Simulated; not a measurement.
# Ti4O5: debugging inputs

The task, for Ti4O5: alter the input in ways that users do by mistake, and trace each outcome to its cause.

Method: DFT PBE, scalar-relativistic, plane waves, PAW for the base; runs at other levels say so in their headings and inputs.

2 further runs of the same task are left out: 2 that didn't finish.

**1. The starting structure**

Symmetry: I4/m, No. 87, tetragonal system. Conventional cell: a = 6.612 Å, b = 6.612 Å, c = 4.151 Å, α = 90.00°, β = 90.00°, γ = 90.00°. Ti (site symmetry m) is surrounded by 6 O at 2.01 to 2.14 Å. Around O (site symmetry m) lie 5 Ti at 2.08 to 2.14 Å. O (site symmetry 4/m) has 4 Ti at 2.01 Å as nearest neighbours.

As a file:

```cif
data_structure
_symmetry_space_group_name_H-M 'I4/m'
_symmetry_Int_Tables_number 87
_cell_length_a 6.6123
_cell_length_b 6.6123
_cell_length_c 4.1506
_cell_angle_alpha 90.000
_cell_angle_beta 90.000
_cell_angle_gamma 90.000
_cell_volume 181.48
loop_
_atom_site_label
_atom_site_type_symbol
_atom_site_symmetry_multiplicity
_atom_site_Wyckoff_symbol
_atom_site_fract_x
_atom_site_fract_y
_atom_site_fract_z
_atom_site_occupancy
Ti1 Ti 8 h 0.21655 0.39130 0.00000 1
O1 O 8 h 0.81075 0.59113 0.50000 1
O2 O 2 b 0.00000 0.00000 0.50000 1
```

The structure comes from the Materials Project (structure only); it is used as listed.

**2. The base input**

input.yaml

```yaml
crystal:
  lattice:
    - [-3.3061679222, 3.3061679222, 2.0752854791]
    - [3.3061679222, -3.3061679222, 2.0752854791]
    - [3.3061679222, 3.3061679222, -2.0752854791]
  atoms:
    - { symbol: Ti, position: [0.60869752, 0.21654752, 0.82524503] }
    - { symbol: Ti, position: [0.21654752, 0.39130248, 0.60785] }
    - { symbol: Ti, position: [0.78345248, 0.60869752, 0.39215] }
    - { symbol: Ti, position: [0.39130248, 0.78345248, 0.17475497] }
    - { symbol: O, position: [0.90887014, 0.31074964, 0.21961978] }
    - { symbol: O, position: [0.31074964, 0.09112985, 0.40187949] }
    - { symbol: O, position: [0.68925036, 0.90887014, 0.59812051] }
    - { symbol: O, position: [0.09112985, 0.68925036, 0.78038022] }
    - { symbol: O, position: [0.5, 0.5, 0.0] }
basis:
  ecutwfc: 420
kpoints:
  mp_grid: { grid: [10, 10, 10] }
hamiltonian:
  xc: pbe
scf:
  occupations: { method: gaussian, width: 0.1 }
output:
  forces: true
  stress: true
  eigenvalues: true
  populations: true
  write_density: true
  write_potential: true
  elf: true
  volumetric_format: npy
```


Besides its fault, a trial may differ from the base in small things (no populations, a cap on cycles, a coarser mesh, a wider smearing) that keep it short.

**3. Trial 1: the input is changed**

input.yaml

```yaml
crystal:
  lattice:
    - [-3.3061679222, 3.3061679222, 2.0752854791]
    - [3.3061679222, -3.3061679222, 2.0752854791]
    - [3.3061679222, 3.3061679222, -2.0752854791]
  atoms:
    - { symbol: Ti, position: [0.6086975175, 0.2165475175, 0.825245035] }
    - { symbol: Ti, position: [0.2165475175, 0.3913024825, 0.60785] }
    - { symbol: Ti, position: [0.3107496375, 0.091129855, 0.4018794925] }
    - { symbol: Ti, position: [0.3913024825, 0.7834524825, 0.174754965] }
    - { symbol: O, position: [0.908870145, 0.3107496375, 0.2196197825] }
    - { symbol: O, position: [0.7834524825, 0.6086975175, 0.39215] }
    - { symbol: O, position: [0.6892503625, 0.908870145, 0.5981205075] }
    - { symbol: O, position: [0.091129855, 0.6892503625, 0.7803802175] }
    - { symbol: O, position: [0.5, 0.5, 0.0] }
basis:
  ecutwfc: 420
kpoints:
  mp_grid: { grid: [10, 10, 10] }
hamiltonian:
  xc: pbe
scf:
  occupations: { method: gaussian, width: 0.1 }
  max_iter: 81
output:
  forces: true
  stress: true
  eigenvalues: true
```

Started as:

```console
> dft run input.yaml --threads 2 --pin off --max-ram 5120MiB --backend cpu --events-out ev --progress --plain --runs-dir out
```

The program printed, cut to the lines that bear on the results:

```text
Warning: RAYON_NUM_THREADS=2 ignored (pool sized by the plan → 2); use --threads N
[...]
Pseudopotentials: kind: paw
Pseudopotential: Ti, paw, valence charge 12, recommended cutoff 420 eV (normal), Ti.paw
Pseudopotential: O, paw, valence charge 6, recommended cutoff 420 eV (normal), O.paw
Functional definition: PBE
[...]
Crystal: 9 atoms, lattice volume = 90.738 Å³
Basis set: ecut = 420 eV, 1759 PW (Γ), exchange–correlation on 72×72×72 points (8 copies of the dense FFT grid, shifted against one another)
Bands: 48, of which v1, the nominal top of the filled ones, is band 39 counted from 1 (38 counted from 0)
Symmetry: 2 space group operations
Space group: Cm (ITA 8), of the structure as read, at distance tolerance 4.5e-5 Å
k-points: 282 of 1000 (time reversal used)
[...]
SCF iter   1: F=—  HF=-12834.508756 eV  |F-HF|=—  |Δ(HF+E_count)|=         —  Δρ=3.51e-2  dr2=1.52e0  ethr=1.77e-3  ⟨swp⟩=4.7  Hψ=51614  notcnv=0
[...]
SCF iter  10: F=-12834.344361 eV  HF=-12834.344361 eV  |F-HF|=4.59e-8  |Δ(HF+E_count)|=   2.54e-8  Δρ=7.21e-6  dr2=5.74e-8  ethr=1.28e-10  ⟨swp⟩=11.6  Hψ=48010  notcnv=0
[...]
SCF converged after 10 iterations
Free energy (F): -12834.344361 eV
[...]
E sigma→0 (E₀):  -12834.326837 eV
Entropy (-TS):   -0.035050 eV (-3.894 meV/atom)
Fermi energy:    13.800283 eV
[...]
--- Forces (eV/Å), atoms counted from 1 ---
  atom   1  Ti     2.55233133     1.94670501     0.00000000
  atom   2  Ti     2.29657021    -0.12926014     0.00000000
  atom   3  Ti    -1.10010742    -3.52151673     0.00000000
  atom   4  Ti    -3.60202475     1.45785973     0.00000000
  atom   5  O     -3.15739717     0.97685598     0.00000000
  atom   6  O     -0.19582947     0.57011798     0.00000000
  atom   7  O      3.47235357    -1.94488664     0.00000000
  atom   8  O      0.91844859     3.95850913     0.00000000
[...]
--- Stress (GPa, compression-positive) ---
       53.501723       0.120122       0.000000
        0.120118      32.488493       0.000000
        0.000000       0.000000     -25.204138
  P = ⅓ Tr σ = 20.2620 GPa (202.620 kbar)
--- Band table (eV; the first three rows and the last of 282) ---
[...]
```

Wall time 2.6 min (2 threads of Intel Xeon at 2.50GHz (Skylake/Cascade Lake), shared host); peak memory 1.1 GiB.

**Diagnosis.** The run ends without an error, yet its numbers are not those of the crystal and state that were meant. The fault is two atoms' positions swapped. Two unlike atoms sit on each other's sites. It gives an energy at zero smearing 1.50 eV per atom above the sound run's, a pressure of 20.3 GPa against 2.6 and a largest force of 4.06 eV/Å against 0.12. Remedy: the atoms on their own sites.

**4. Trial 2**

input.yaml

```yaml
crystal:
  lattice:
    - [-3.3061679222, 3.3061679222, 2.0752854791]
    - [3.3061679222, -3.3061679222, 2.0752854791]
    - [3.3061679222, 3.3061679222, -2.0752854791]
  atoms:
    - { symbol: Ti, position: [0.6086975175, 0.2165475175, 0.825245035] }
    - { symbol: Ti, position: [0.2165475175, 0.3913024825, 0.60785] }
    - { symbol: Ti, position: [0.7834524825, 0.6086975175, 0.39215] }
    - { symbol: Ti, position: [0.3913024825, 0.7834524825, 0.174754965] }
    - { symbol: O, position: [0.908870145, 0.3107496375, 0.2196197825] }
    - { symbol: O, position: [0.3107496375, 0.091129855, 0.4018794925] }
    - { symbol: O, position: [0.6892503625, 0.908870145, 0.5981205075] }
    - { symbol: O, position: [0.091129855, 0.6892503625, 0.7803802175] }
    - { symbol: O, position: [0.5, 0.5, 0.0] }
basis:
  ecutwfc: 420
kpoints:
  mp_grid: { grid: [10, 10, 10] }
hamiltonian:
  xc: pbe
  hubbard: { sites: [{ species: Fe, l: d, u_eff: 4.0 }] }
scf:
  occupations: { method: gaussian, width: 0.1 }
output:
  forces: true
  stress: true
  eigenvalues: true
```

Started as:

```console
> dft run input.yaml --threads 2 --pin off --max-ram 5120MiB --backend cpu --events-out ev --progress --plain --runs-dir out
```

The program printed:

```text
Error: inconsistent input (hamiltonian.hubbard.sites[].species, crystal.atoms): hamiltonian.hubbard: Fe is not a species of this cell
```

Wall time 0.24 s (2 threads of Intel Xeon at 2.50GHz (Skylake/Cascade Lake), shared host); peak memory 0.089 GiB.

What went wrong: The input was turned down. The fault is a Hubbard U on a species that isn't in the cell. The entry names no atom of the cell. Remedy: the entry removed.

**5. Trial 3: the input is changed**

input.yaml

```yaml
crystal:
  lattice:
    - [-3.3061679222, 3.3061679222, 2.0752854791]
    - [3.3061679222, -3.3061679222, 2.0752854791]
    - [3.3061679222, 3.3061679222, -2.0752854791]
  atoms:
    - { symbol: Ti, position: [0.6086975175, 0.2165475175, 0.825245035] }
    - { symbol: Ti, position: [0.2165475175, 0.3913024825, 0.60785] }
    - { symbol: Ti, position: [0.7834524825, 0.6086975175, 0.39215] }
    - { symbol: Ti, position: [0.3913024825, 0.7834524825, 0.174754965] }
    - { symbol: O, position: [0.908870145, 0.3107496375, 0.2196197825] }
    - { symbol: O, position: [0.3107496375, 0.091129855, 0.4018794925] }
    - { symbol: O, position: [0.6892503625, 0.908870145, 0.5981205075] }
    - { symbol: O, position: [0.091129855, 0.6892503625, 0.7803802175] }
    - { symbol: O, position: [0.5, 0.5, 0.0] }
basis:
  ecutwfc: 60
kpoints:
  mp_grid: { grid: [10, 10, 10] }
hamiltonian:
  xc: pbe
scf:
  occupations: { method: gaussian, width: 0.1 }
  max_iter: 99
output:
  forces: true
  stress: true
  eigenvalues: true
```

Started as:

```console
> dft run input.yaml --threads 2 --pin off --max-ram 5120MiB --backend cpu --events-out ev --progress --plain --runs-dir out
```

The program printed, cut to the lines that bear on the results:

```text
Warning: basis.ecutwfc = 60 eV is below the records' recommended 420 eV, and the density's cutoff is lower with it unless basis.ecutrho_ratio is high enough to keep the records' density cutoff: compare with a run at a higher cutoff
Warning: RAYON_NUM_THREADS=2 ignored (pool sized by the plan → 2); use --threads N
[...]
Pseudopotentials: kind: paw
Pseudopotential: Ti, paw, valence charge 12, recommended cutoff 420 eV (normal), Ti.paw
Pseudopotential: O, paw, valence charge 6, recommended cutoff 420 eV (normal), O.paw
Functional definition: PBE
[...]
Crystal: 9 atoms, lattice volume = 90.738 Å³
Basis set: ecut = 60 eV, 91 PW (Γ), exchange–correlation on 30×30×30 points (8 copies of the dense FFT grid, shifted against one another)
Bands: 48, of which v1, the nominal top of the filled ones, is band 39 counted from 1 (38 counted from 0)
Symmetry: 8 space group operations
Space group: I4/m (ITA 87), of the structure as read, at distance tolerance 4.5e-5 Å
k-points: 144 of 1000
[...]
SCF iter   8: F=-11508.318817 eV  HF=-11508.318817 eV  |F-HF|=1.03e-8  |Δ(HF+E_count)|=   3.78e-7  Δρ=4.67e-6  dr2=1.89e-8  ethr=1.28e-10  ⟨swp⟩=14.7  Hψ=36745  notcnv=0
[...]
SCF converged after 8 iterations
Free energy (F): -11508.318817 eV
[...]
E sigma→0 (E₀):  -11508.312582 eV
Entropy (-TS):   -0.012470 eV (-1.386 meV/atom)
Fermi energy:    24.691266 eV
[...]
--- Forces (eV/Å), atoms counted from 1 ---
  atom   1  Ti     2.20112349    -0.40369312     0.00000000
  atom   2  Ti     0.40369312     2.20112349     0.00000000
  atom   3  Ti    -0.40369312    -2.20112349     0.00000000
  atom   4  Ti    -2.20112349     0.40369312    -0.00000000
  atom   5  O      6.24909553    -3.10201138     0.00000000
  atom   6  O      3.10201138     6.24909553     0.00000000
  atom   7  O     -3.10201138    -6.24909553     0.00000000
  atom   8  O     -6.24909553     3.10201138     0.00000000
[...]
--- Stress (GPa, compression-positive) ---
    -2115.673638      -0.000000       0.000000
        0.000000   -2115.673638       0.000000
        0.000000       0.000000   -2132.043088
  P = ⅓ Tr σ = -2121.1301 GPa (-21211.301 kbar)
--- Band table (eV; the first three rows and the last of 144) ---
[...]
```

It took 6.9 s on 2 threads of Intel Xeon at 2.50GHz (Skylake/Cascade Lake), shared host; peak memory 0.39 GiB.

Cause: The run finishes without an error. The fault is a cutoff meant in rydberg typed as eV. A bare number is read in eV; 1 Ry is 13.606 eV. It gives an energy at zero smearing 149 eV per atom above the sound run's, a pressure of -2121.1 GPa against 2.6 and a largest force of 6.98 eV/Å against 0.12. The cure is a cutoff in eV, here the recommended one.

(Continued in part 2 of 2.)
